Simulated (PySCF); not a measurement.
**para-Fluorobenzonitrile (C7H4FN): geometry, NMR shifts, spin-spin couplings, electronic excitations and core binding energies**

What NMR shifts, spin-spin couplings, electronic excitations and core binding energies should para-Fluorobenzonitrile (C7H4FN) (`N#Cc1ccc(F)cc1`) show?

The runs use PySCF 2.14.0, with density-fitted response routines of our own; the level of theory stands in each step. All values are computed, except where a source is named. Atoms count from 0, in the outputs and in this text.

### Step 1. The molecule as given

13 atoms, charge 0, multiplicity 1; geometry from: GFN2-xTB.

Bonds of the start (Å): N0–C1 1.15, C1–C2 1.41, C2–C3 1.40, C3–C4 1.38, C4–C5 1.39, C5–F6 1.34, C5–C7 1.39, C7–C8 1.38, C8–C2 1.40, C3–H9 1.08, C4–H10 1.08, C7–H11 1.08, C8–H12 1.08.

### Step 2. Optimising the geometry at PBE0-D3(BJ)/def2-SVP

Job settings and geometry (Å):

```
{"job": {"xc": "PBE0", "basis": "def2-SVP", "d3": "d3bj", "grid": 1, "kind": "geom"}, "charge": 0, "multiplicity": 1}
N      3.527423    -0.737920    -0.467026
C      2.415150    -0.505316    -0.318840
C      1.041654    -0.217909    -0.137487
C      0.125115    -1.263087    -0.011867
C     -1.215848    -0.984670     0.162997
C     -1.621829     0.339146     0.209900
F     -2.927238     0.612392     0.378514
C     -0.728586     1.391232     0.088893
C      0.611702     1.109004    -0.084895
H      0.469629    -2.285266    -0.052515
H     -1.944649    -1.773306     0.263313
H     -1.087215     2.407465     0.132379
H      1.330304     1.908720    -0.181094
```

**Question.** This job is followed by: GIAO PBE0/pcSseg-1 NMR shielding, non-relativistic, gas phase; B3LYP/pcJ-1 indirect spin-spin coupling, non-relativistic, gas phase; TDDFT PBE0/def2-SVPD, vertical, gas phase, core orbitals frozen in the response; GIAO B97-2/pcSseg-1 NMR shielding, non-relativistic, gas phase; delta-SCF UKS SCAN, pcX-2 on the ionised atom, pcseg-1 elsewhere, spin-free X2C. What will the session give for the following? point group; rotational constants (main isotopes); 13C shifts against TMS (PBE0/pcSseg-1, means over atoms taken as alike); 1H shifts against TMS (PBE0/pcSseg-1, means over atoms taken as alike); 15N shifts against NH3 (PBE0/pcSseg-1); 19F shifts against CFCl3 (PBE0/pcSseg-1); largest coupling of the table (B3LYP/pcJ-1); lowest singlet (PBE0/def2-SVPD); brightest single state of those computed; lowest triplet; vertical ionisation energy (ΔSCF); vertical electron affinity (ΔSCF); C1s binding energies, SCAN/pcX-2 (standing for 6 of 7 atoms); N1s binding energies, SCAN/pcX-2; F1s binding energies, SCAN/pcX-2; range of the shift of N0.

As calculated:

| quantity | value |
| --- | --- |
| point group | C2v |
| rotational constants (main isotopes) | 5.64, 0.97, 0.83 GHz |
| 13C shifts against TMS (PBE0/pcSseg-1, means over atoms taken as alike) | 172.2, 141.8, 123.5, 121.5, 113.3 ppm |
| 1H shifts against TMS (PBE0/pcSseg-1, means over atoms taken as alike) | 7.76, 7.23 ppm |
| 15N shifts against NH3 (PBE0/pcSseg-1) | 320.2 ppm |
| 19F shifts against CFCl3 (PBE0/pcSseg-1) | -98.8 ppm |
| measured, and computed on the same scale | F6 δ -103.0, -98.8 ppm |
| largest coupling of the table (B3LYP/pcJ-1) | 1J(C,F) C5–F6, -326.3 Hz |
| lowest singlet (PBE0/def2-SVPD) | 5.18 eV (239 nm), f = 0.001 |
| brightest single state of those computed | state 5, 6.82 eV, f = 0.505 |
| lowest triplet | 3.71 eV |
| vertical ionisation energy (ΔSCF) | 9.65 eV |
| vertical electron affinity (ΔSCF) | -0.06 eV (unbound: the value hangs on the basis) |
| C1s binding energies, SCAN/pcX-2 (standing for 6 of 7 atoms) | C1 292.14, C2 291.94, C3 291.35, C4 291.24 eV |
| N1s binding energies, SCAN/pcX-2 | N0 404.76 eV |
| F1s binding energies, SCAN/pcX-2 | F6 693.59 eV |
| range of the shift of N0 | 310.4 to 320.2 ppm |

**Reading.** Over 6 steps the energy fell by 0.045 eV; of the close pairs, C5–F6 changed most, 1.344 to 1.326 Å. At PBE0/pcSseg-1: The largest span, 453 ppm, is at N0, where the paramagnetic term is -395 ppm. The one measured 19F shift is missed by +4.2 ppm (computed less measured, unscaled). Vibration, temperature and solvent are missing from the calculation, and it holds one conformer, so part of the miss against the measured shifts is not the functional's. NICS(1)zz of -27 ppm above the planar ring from C2 marks a diatropic (aromatic) ring current. Of the pairs tabulated at B3LYP/pcJ-1, C5–F6 couples most strongly (-326.3 Hz; Fermi contact -309.8 Hz). The first singlet state (HOMO→LUMO+1 0.59, HOMO−1→LUMO 0.40) lies at 5.18 eV and is weak; of the 10 states computed, the strongest absorption comes from state 5 at 6.82 eV. The lowest triplet lies 1.46 eV below the lowest singlet (triplets in Tamm-Dancoff, singlets in full TDDFT). The orbital energy would give 7.81 eV for ionisation, ΔSCF gives 9.65 eV. The C1s levels kept as sound span 0.90 eV, from C4 (aromatic CH) up to C1 (nitrile carbon). Only 6 of the 7 C atoms are covered by sound results. Across the 2 runs the shift of N0 moves most, between 310.4 (B97-2/pcSseg-1) and 320.2 ppm (PBE0/pcSseg-1).

**Sources of the measured values.**

From G. Saielli, R. Bini, A. Bagno, Computational 19F NMR. 2. Organic compounds, RSC Adv. 2014, ESI (exp. from Berger-Braun-Kalinowski 1994 and Everett 1995): 19F shift of F6 against CFCl3 (phase not stated) -103 ppm.

Run times: 6 timed runs behind this (inputs of 13 atoms) took 28 s to 3.3 min of wall time each (median 66 s), on one thread (processor not recorded). For example: PBE0/pcSseg-1 NMR shielding, 28 s; B97-2/pcSseg-1 NMR shielding, 29 s; B3LYP/pcJ-1 indirect spin-spin coupling, 60 s; PBE0-D3(BJ)/def2-SVP geometry optimisation, 72 s; TDDFT PBE0/def2-SVPD, 3.3 min. Each time covers all that its run computed.
